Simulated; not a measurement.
# B(H2S)Cl3 (BCl₃H₂S): single points with varied inputs

Aim: run B(H2S)Cl3 (BCl₃H₂S) under a spread of inputs, and see what each costs and gives.

Program: an electronic-structure code, Gaussian basis. Level of theory: the settings change from run to run. These are calculated values, not measurements.

**1. The molecule**

An earlier PBE0-D4/def2-SVP relaxation fixed the geometry.

7 atoms, charge 0, spin multiplicity 1.

Atoms are counted from 1 here; the program's logs count them from 0.

Bond lengths: B1–S2 2.160 Å, B1–Cl5 1.801 Å, B1–Cl6 1.803 Å, B1–Cl7 1.801 Å, S2–H3 1.353 Å, S2–H4 1.353 Å. Angles: S2–B1–Cl5 100.9°, S2–B1–Cl6 104.9°, S2–B1–Cl7 100.9°, Cl5–B1–Cl6 115.4°, Cl5–B1–Cl7 116.1°, Cl6–B1–Cl7 115.4°, B1–S2–H3 98.9°, B1–S2–H4 99.0°, H3–S2–H4 93.2°.

**2. wB97X-V/aug-cc-pVDZ**

Input file in.yaml:

```yaml
crystal:
  periodic: [false, false, false]
  atoms:
    - {symbol: B, position_ang: [0.120558, -0.208572, -0.826202]}
    - {symbol: S, position_ang: [0.138586, -0.235850, 1.333730]}
    - {symbol: H, position_ang: [0.534528, 1.039031, 1.556876]}
    - {symbol: H, position_ang: [-1.165139, 0.049513, 1.559018]}
    - {symbol: Cl, position_ang: [1.886054, -0.207260, -1.181473]}
    - {symbol: Cl, position_ang: [-0.757619, 1.304165, -1.262583]}
    - {symbol: Cl, position_ang: [-0.756967, -1.741027, -1.179367]}
basis:
  gaussian: {orbitals: aug-cc-pVDZ}
hamiltonian: {xc: {name: wB97X-V}}
output: {forces: true}
```

The run is started by

```
dft run in.yaml --threads 4 --pin off --events-out ev --progress --plain --max-ram 3916MiB
```

The log of the run (excerpt; [...] marks lines left out):

```text
Functional definition: wB97X-V
  name "wB97X-V"
  cite "Mardirossian & Head-Gordon, Phys. Chem. Chem. Phys. 16, 9904 (2014) doi:10.1039/C3CP54374A"
  cite "Becke, J. Chem. Phys. 107, 8554 (1997) doi:10.1063/1.475007"
  cite "Vydrov & Van Voorhis, J. Chem. Phys. 133, 244103 (2010) doi:10.1063/1.3521275"
[...]
      + integral(e_c_pw_opposite_spin*poly(b97_u_opposite, cos0, cos1)) + vv10(b, c)
1476 factors; integrals over basis functions are off by at most 9.8e-4 eV
493 factors; integrals over basis functions are off by at most 1.7e-5 eV
[...]
mean field -49108.95308852 eV, -1804.7207387590 hartree, gradient 2.9e-5 eV, S^2 0.000000; 0 other end points of the search recorded, 0 dependent functions left out
[...]
reference -49108.95308509 eV, -1804.7207386331 hartree; 37, 37 occupied and 112, 112 virtual orbitals, 1476 factors
Total energy: -49108.95308509 eV, -1804.7207386331 hartree
Atom 0 at     0.120558    -0.208572    -0.826202 Å, force    -0.015533     0.027223     0.309129 eV/Å
Atom 1 at     0.138586    -0.235850     1.333730 Å, force     0.021947    -0.038428     0.060048 eV/Å
Atom 2 at     0.534528     1.039031     1.556876 Å, force     0.036067     0.042692    -0.017586 eV/Å
Atom 3 at    -1.165139     0.049513     1.559018 Å, force    -0.055132    -0.009785    -0.017879 eV/Å
Atom 4 at     1.886054    -0.207260    -1.181473 Å, force     0.283060     0.000379    -0.114301 eV/Å
Atom 5 at    -0.757619     1.304165    -1.262583 Å, force    -0.129867     0.223283    -0.106206 eV/Å
Atom 6 at    -0.756967    -1.741027    -1.179367 Å, force    -0.140543    -0.245365    -0.113205 eV/Å
Dipole moment:    -0.125058     0.216285     0.918060 e Å
```

It took 8.5 s on 4 threads of Arm Neoverse V1, shared host; peak memory 0.63 GiB.

Largest force 0.311 eV/Å, dipole 4.57 D.

**3. wB97X/STO-3G**

This run has charge +1, multiplicity 2.

Changes to in.yaml since step 2:

```diff
@@ -11,4 +11,6 @@
 basis:
-  gaussian: {orbitals: aug-cc-pVDZ}
-hamiltonian: {xc: {name: wB97X-V}}
-output: {forces: true}
+  gaussian: {orbitals: STO-3G}
+total_charge: 1
+magnetization: {spin_polarized: true, initial_magnetization: 1}
+hamiltonian: {xc: {name: wB97X}}
+scf: {omitted_lower_state_checks: [starts]}
```

Launched as before.

The log of the run (excerpt; [...] marks lines left out):

```text
Functional definition: wB97X
  name "wB97X"
  cite "Chai & Head-Gordon, J. Chem. Phys. 128, 084106 (2008) doi:10.1063/1.2834918"
  cite "Becke, J. Chem. Phys. 107, 8554 (1997) doi:10.1063/1.475007"
[...]
  # The coefficients of nought are those of the uniform gas.
[...]
      + exact_x_lr(omega)
[...]
      + integral(e_c_pw_opposite_spin*poly(b97_u_opposite, 1, cos1, cos2, cos3, cos4))
[...]
492 factors; integrals over basis functions are off by at most 4.0e-5 eV
169 factors; integrals over basis functions are off by at most 9.4e-7 eV
[...]
mean field -48569.16345736 eV, -1784.8838356967 hartree, gradient 6.3e-6 eV, S^2 0.755351; 0 other end points of the search recorded, 0 dependent functions left out
reference -48569.16344120 eV, -1784.8838351025 hartree; 37, 36 occupied and 6, 7 virtual orbitals, 492 factors
Total energy: -48569.16344120 eV, -1784.8838351025 hartree
Checks for a lower state left out: starts
```

Run time: 8 s. Hardware: 4 threads of Arm Neoverse V1, shared host.

⟨S²⟩ 0.755.

**4. B3LYP5/cc-pVTZ-DK**

Set apart from the defaults: charge +1, multiplicity 2, restricted open-shell orbitals.

Changes to in.yaml since step 3:

```diff
@@ -11,6 +11,7 @@
 basis:
-  gaussian: {orbitals: STO-3G}
+  gaussian: {orbitals: cc-pVTZ-DK}
 total_charge: 1
-magnetization: {spin_polarized: true, initial_magnetization: 1}
-hamiltonian: {xc: {name: wB97X}}
+magnetization: {spin_polarized: false, initial_magnetization: 1}
+hamiltonian: {xc: {name: B3LYP5}}
 scf: {omitted_lower_state_checks: [starts]}
+output: {forces: true}
```

Same command.

The log of the run (excerpt; [...] marks lines left out):

```text
Functional definition: B3LYP5
  name "B3LYP5"
  cite "Stephens, Devlin, Chabalowski & Frisch, J. Phys. Chem. 98, 11623 (1994) doi:10.1021/j100096a001"
  cite "Becke, Phys. Rev. A 38, 3098 (1988) doi:10.1103/PhysRevA.38.3098"
  cite "Lee, Yang & Parr, Phys. Rev. B 37, 785 (1988) doi:10.1103/PhysRevB.37.785"
  cite "Vosko, Wilk & Nusair, Can. J. Phys. 58, 1200 (1980) doi:10.1139/p80-159"
[...]
1489 factors; their error is unknown
[...]
mean field -49247.29661647 eV, -1809.8047696388 hartree, gradient 4.1e-6 eV, S^2 0.750000; 0 other end points of the search recorded, 0 dependent functions left out
[...]
reference -49247.29688288 eV, -1809.8047794292 hartree; 37, 36 occupied and 157, 158 virtual orbitals, 1489 factors
Total energy: -49247.29688288 eV, -1809.8047794292 hartree
Relativity: scalar
Atom 0 at     0.120558    -0.208572    -0.826202 Å, force    -0.055023     0.039031     1.055166 eV/Å
Atom 1 at     0.138586    -0.235850     1.333730 Å, force    -0.047162     0.079102     0.101272 eV/Å
Atom 2 at     0.534528     1.039031     1.556876 Å, force     0.024848    -0.037254     0.021886 eV/Å
Atom 3 at    -1.165139     0.049513     1.559018 Å, force     0.022018    -0.040854     0.022125 eV/Å
Atom 4 at     1.886054    -0.207260    -1.181473 Å, force    -0.076407    -0.005777    -0.397924 eV/Å
Atom 5 at    -0.757619     1.304165    -1.262583 Å, force     0.073046    -0.090462    -0.411553 eV/Å
Atom 6 at    -0.756967    -1.741027    -1.179367 Å, force     0.058681     0.056215    -0.390972 eV/Å
Dipole moment:    -0.121349     0.222303     0.660226 e Å
Checks for a lower state left out: starts
```

Run time: 21 s. Hardware: 4 threads of Arm Neoverse V1, shared host; peak memory 1.2 GiB.

Largest force 1.057 eV/Å.

**5. wB97/def2-SVPD**

Changes to in.yaml since step 4:

```diff
@@ -11,6 +11,4 @@
 basis:
-  gaussian: {orbitals: cc-pVTZ-DK}
-total_charge: 1
-magnetization: {spin_polarized: false, initial_magnetization: 1}
-hamiltonian: {xc: {name: B3LYP5}}
+  gaussian: {orbitals: def2-SVPD}
+hamiltonian: {xc: {name: wB97}}
 scf: {omitted_lower_state_checks: [starts]}
```

Same command.

The log of the run (excerpt; [...] marks lines left out):

```text
Functional definition: wB97
  name "wB97"
  cite "Chai & Head-Gordon, J. Chem. Phys. 128, 084106 (2008) doi:10.1063/1.2834918"
  cite "Becke, J. Chem. Phys. 107, 8554 (1997) doi:10.1063/1.475007"
[...]
  # The coefficients of nought are those of the uniform gas.
[...]
      + integral(e_c_pw_opposite_spin*poly(b97_u_opposite, 1, cos1, cos2, cos3, cos4))
[...]
1385 factors; their error is unknown
569 factors; integrals over basis functions are off by at most 3.5e-5 eV
[...]
mean field -49100.66140598 eV, -1804.4160250460 hartree, gradient 1.9e-5 eV, S^2 0.000000; 0 other end points of the search recorded, 0 dependent functions left out
[...]
reference -49100.66139071 eV, -1804.4160244850 hartree; 37, 37 occupied and 107, 107 virtual orbitals, 1385 factors
Total energy: -49100.66139071 eV, -1804.4160244850 hartree
Atom 0 at     0.120558    -0.208572    -0.826202 Å, force     0.000854    -0.000870     0.347371 eV/Å
Atom 1 at     0.138586    -0.235850     1.333730 Å, force    -0.139229     0.238231    -0.034469 eV/Å
Atom 2 at     0.534528     1.039031     1.556876 Å, force    -0.013223    -0.157163    -0.041852 eV/Å
Atom 3 at    -1.165139     0.049513     1.559018 Å, force     0.142999    -0.065637    -0.042475 eV/Å
Atom 4 at     1.886054    -0.207260    -1.181473 Å, force     0.128428     0.001827    -0.085956 eV/Å
Atom 5 at    -0.757619     1.304165    -1.262583 Å, force    -0.054788     0.093987    -0.057605 eV/Å
Atom 6 at    -0.756967    -1.741027    -1.179367 Å, force    -0.065041    -0.110375    -0.085015 eV/Å
Dipole moment:    -0.130084     0.224941     0.933665 e Å
Checks for a lower state left out: starts
```

Run time: 5.5 s. Hardware: 4 threads of Arm Neoverse V1, shared host.

Largest force 0.347 eV/Å, dipole 4.66 D.

**6. All runs side by side**

```
              level  charge  multiplicity  geometry  functions  energy (eV)   time
wB97X-V/aug-cc-pVDZ       0             1   relaxed        149   -49108.953  8.5 s
       wB97X/STO-3G       1             2   relaxed         43   -48569.163    8 s
  B3LYP5/cc-pVTZ-DK       1             2   relaxed        194   -49247.297   21 s
     wB97/def2-SVPD       0             1   relaxed        144   -49100.661  5.5 s
```

**7. Summary of results**

| quantity | value |
| --- | --- |
| runs | 4 |
| quickest | wB97/def2-SVPD, 5.5 s |
| slowest | B3LYP5/cc-pVTZ-DK, 21 s |
| spread of total energies, same state and geometry | 8.3 eV |
| dipole, same state and geometry | 4.57 to 4.66 D |

In words: Run time spans a factor of 4, from wB97/def2-SVPD to B3LYP5/cc-pVTZ-DK. The jobs differ in tasks and options as well as level. The totals spread over 8 eV; they can't be compared across methods or bases. At the PBE0-D4/def2-SVP geometry and in the same state, the sound runs without point charges leave forces up to 0.35 eV/Å (wB97/def2-SVPD).
